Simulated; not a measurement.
## Molecular dynamics of In6Sb6NF3

input.yaml

```yaml
accuracy: low
crystal:
  lattice:
    - [8.466621, 0.0, 0.0]
    - [2.220569, 6.002612, 0.0]
    - [0.0, 0.0, 19.451948]
  atoms:
    - { symbol: In, position: [0.0, 0.0, 0.0514087] }
    - { symbol: Sb, position: [0.442565, 0.4689893, 0.0768386] }
    - { symbol: In, position: [0.2702598, 0.8759572, 0.1531283] }
    - { symbol: Sb, position: [0.2128248, 0.3449465, 0.1785582] }
    - { symbol: In, position: [0.0405196, 0.7519143, 0.2548479] }
    - { symbol: Sb, position: [0.4830846, 0.2209036, 0.2802777] }
    - { symbol: In, position: [0.5, 0.0, 0.0514087] }
    - { symbol: Sb, position: [0.942565, 0.4689893, 0.0768386] }
    - { symbol: In, position: [0.7702598, 0.8759572, 0.1531283] }
    - { symbol: Sb, position: [0.7128248, 0.3449465, 0.1785582] }
    - { symbol: In, position: [0.5405196, 0.7519143, 0.2548479] }
    - { symbol: Sb, position: [0.9830846, 0.2209036, 0.2802777] }
    - { symbol: "N", position: [0.9893041, 0.2344746, 0.5664705] }
    - { symbol: F, position: [1.0538921, 0.4033213, 0.577035] }
    - { symbol: F, position: [0.8184645, 0.2830367, 0.577035] }
    - { symbol: F, position: [1.0955556, 0.0170659, 0.577035] }
basis:
  ecutwfc: 420.0
kpoints:
  mp_grid: { grid: [2, 3, 1] }
hamiltonian:
  xc: pbe
  pseudopotentials: { kind: paw, paw: { folder: soft_1 } }
scf:
  occupations: { method: fermi_dirac, width: 0.15 }
  lower_state_search: "off"
md:
  timestep: 1
  n_steps: 240
  ensemble: nve
  initial_velocities: zero
  seed: 181355
  initial_site_velocities:
    - { site: 12, velocity: [0.0, 0.0, -0.020191] }
    - { site: 13, velocity: [0.0, 0.0, -0.020191] }
    - { site: 14, velocity: [0.0, 0.0, -0.020191] }
    - { site: 15, velocity: [0.0, 0.0, -0.020191] }
  constraints: [{ sites: [0, 1, 6, 7] }]
```

Command:

```bash
$ dft run input.yaml --threads 4 --pin off --max-ram 10240MiB --backend cpu --events-out ev --progress --plain --runs-dir out
```

It starts from an unrelaxed structure (largest force component 9.02 eV/Å).

Output, in part (step lines):

```
md step     0: t =     0.00 fs  T =   967.1 K  F+E_penalty+E_count = -75290.78731235 eV  E_kin = 1.500017 eV  conserved = -75289.28729519 eV  (13 SCF iters)
md step     1: t =     1.00 fs  T =   990.0 K  F+E_penalty+E_count = -75290.82273142 eV  E_kin = 1.535554 eV  conserved = -75289.28717733 eV  (7 SCF iters)
md step     2: t =     2.00 fs  T =  1059.4 K  F+E_penalty+E_count = -75290.93028998 eV  E_kin = 1.643272 eV  conserved = -75289.28701812 eV  (7 SCF iters)
md step     3: t =     3.00 fs  T =  1176.4 K  F+E_penalty+E_count = -75291.11215892 eV  E_kin = 1.824764 eV  conserved = -75289.28739527 eV  (7 SCF iters)
md step     4: t =     4.00 fs  T =  1337.5 K  F+E_penalty+E_count = -75291.36331811 eV  E_kin = 2.074597 eV  conserved = -75289.28872103 eV  (9 SCF iters)
md step     5: t =     5.00 fs  T =  1531.0 K  F+E_penalty+E_count = -75291.66558692 eV  E_kin = 2.374767 eV  conserved = -75289.29082022 eV  (6 SCF iters)
md step     6: t =     6.00 fs  T =  1737.8 K  F+E_penalty+E_count = -75291.98889516 eV  E_kin = 2.695579 eV  conserved = -75289.29331586 eV  (5 SCF iters)
md step     7: t =     7.00 fs  T =  1934.6 K  F+E_penalty+E_count = -75292.29660794 eV  E_kin = 3.000869 eV  conserved = -75289.29573912 eV  (5 SCF iters)
[... lines left out ...]
md step   239: t =   239.00 fs  T =  3332.9 K  F+E_penalty+E_count = -75294.46135565 eV  E_kin = 5.169742 eV  conserved = -75289.29161389 eV  (4 SCF iters)
md step   240: t =   240.00 fs  T =  3259.8 K  F+E_penalty+E_count = -75294.34694817 eV  E_kin = 5.056303 eV  conserved = -75289.29064503 eV  (8 SCF iters)
```

The steps, from the saved trajectory:

```json
{"time (fs)": "0", "T (K)": "967", "potential energy less start (eV)": "0.000", "conserved less start (meV/atom)": "0.00"}
{"time (fs)": "8", "T (K)": "2098", "potential energy less start (eV)": "-1.765", "conserved less start (meV/atom)": "-0.65"}
{"time (fs)": "16", "T (K)": "1670", "potential energy less start (eV)": "-1.093", "conserved less start (meV/atom)": "-0.20"}
{"time (fs)": "24", "T (K)": "1495", "potential energy less start (eV)": "-0.820", "conserved less start (meV/atom)": "-0.09"}
{"time (fs)": "32", "T (K)": "2161", "potential energy less start (eV)": "-1.867", "conserved less start (meV/atom)": "-1.00"}
{"time (fs)": "40", "T (K)": "1921", "potential energy less start (eV)": "-1.488", "conserved less start (meV/atom)": "-0.48"}
{"time (fs)": "48", "T (K)": "2247", "potential energy less start (eV)": "-1.990", "conserved less start (meV/atom)": "-0.33"}
{"time (fs)": "56", "T (K)": "1324", "potential energy less start (eV)": "-0.555", "conserved less start (meV/atom)": "-0.08"}
{"time (fs)": "64", "T (K)": "1727", "potential energy less start (eV)": "-1.183", "conserved less start (meV/atom)": "-0.26"}
{"time (fs)": "72", "T (K)": "1910", "potential energy less start (eV)": "-1.469", "conserved less start (meV/atom)": "-0.38"}
{"time (fs)": "80", "T (K)": "1733", "potential energy less start (eV)": "-1.188", "conserved less start (meV/atom)": "-0.02"}
{"time (fs)": "88", "T (K)": "2846", "potential energy less start (eV)": "-2.926", "conserved less start (meV/atom)": "-0.74"}
{"time (fs)": "96", "T (K)": "1650", "potential energy less start (eV)": "-1.061", "conserved less start (meV/atom)": "-0.09"}
{"time (fs)": "104", "T (K)": "1954", "potential energy less start (eV)": "-1.535", "conserved less start (meV/atom)": "-0.24"}
{"time (fs)": "112", "T (K)": "2379", "potential energy less start (eV)": "-2.196", "conserved less start (meV/atom)": "-0.34"}
{"time (fs)": "120", "T (K)": "2119", "potential energy less start (eV)": "-1.790", "conserved less start (meV/atom)": "-0.15"}
{"time (fs)": "128", "T (K)": "2278", "potential energy less start (eV)": "-2.038", "conserved less start (meV/atom)": "-0.31"}
{"time (fs)": "136", "T (K)": "1691", "potential energy less start (eV)": "-1.125", "conserved less start (meV/atom)": "-0.15"}
{"time (fs)": "144", "T (K)": "1557", "potential energy less start (eV)": "-0.918", "conserved less start (meV/atom)": "-0.15"}
{"time (fs)": "152", "T (K)": "1971", "potential energy less start (eV)": "-1.560", "conserved less start (meV/atom)": "-0.19"}
{"time (fs)": "160", "T (K)": "2463", "potential energy less start (eV)": "-2.325", "conserved less start (meV/atom)": "-0.26"}
{"time (fs)": "168", "T (K)": "2476", "potential energy less start (eV)": "-2.343", "conserved less start (meV/atom)": "-0.22"}
{"time (fs)": "176", "T (K)": "2345", "potential energy less start (eV)": "-2.140", "conserved less start (meV/atom)": "-0.16"}
{"time (fs)": "184", "T (K)": "2520", "potential energy less start (eV)": "-2.412", "conserved less start (meV/atom)": "-0.17"}
{"time (fs)": "192", "T (K)": "2981", "potential energy less start (eV)": "-3.127", "conserved less start (meV/atom)": "-0.21"}
{"time (fs)": "200", "T (K)": "3399", "potential energy less start (eV)": "-3.778", "conserved less start (meV/atom)": "-0.36"}
{"time (fs)": "208", "T (K)": "3087", "potential energy less start (eV)": "-3.291", "conserved less start (meV/atom)": "-0.18"}
{"time (fs)": "216", "T (K)": "3201", "potential energy less start (eV)": "-3.469", "conserved less start (meV/atom)": "-0.26"}
{"time (fs)": "224", "T (K)": "3480", "potential energy less start (eV)": "-3.901", "conserved less start (meV/atom)": "-0.24"}
{"time (fs)": "232", "T (K)": "3639", "potential energy less start (eV)": "-4.149", "conserved less start (meV/atom)": "-0.31"}
{"time (fs)": "240", "T (K)": "3260", "potential energy less start (eV)": "-3.560", "conserved less start (meV/atom)": "-0.21"}
```

The run went to its last step. The conserved energy stayed within 1.1 meV per atom of its start (net change -0.21 meV per atom), so the integration is sound. A run of 0.24 ps of so small a system gives no equilibrium averages. Limits of this set-up: coarse k mesh, slab without dipole correction, no dispersion correction for a molecule that may bind weakly, low accuracy level.

Mean squared displacements from the first frame to the last: In 0.51 Å², Sb 0.34 Å², N 12.40 Å², F 23.72 Å².

Last frame:

```xyz
16
Lattice="8.4666 0.0000 0.0000 2.2206 6.0026 0.0000 0.0000 0.0000 19.4519" Properties=species:S:1:pos:R:3
In 0.000 0.000 1.000
Sb 4.788 2.815 1.495
In 3.855 4.961 3.521
Sb 3.256 1.819 3.680
In 1.623 4.584 5.819
Sb 5.000 1.611 5.992
In 4.233 0.000 1.000
Sb 9.022 2.815 1.495
In 8.078 4.953 3.588
Sb 7.027 1.834 3.647
In 6.004 4.578 5.935
Sb 9.461 1.535 6.014
N 8.329 1.257 7.547
F 11.390 3.153 7.385
F 6.772 2.518 6.385
F 10.619 -0.852 6.115
```

The run took 41 min on 4 threads of Arm Neoverse V2, on a shared host, peak memory 2.4 GiB.
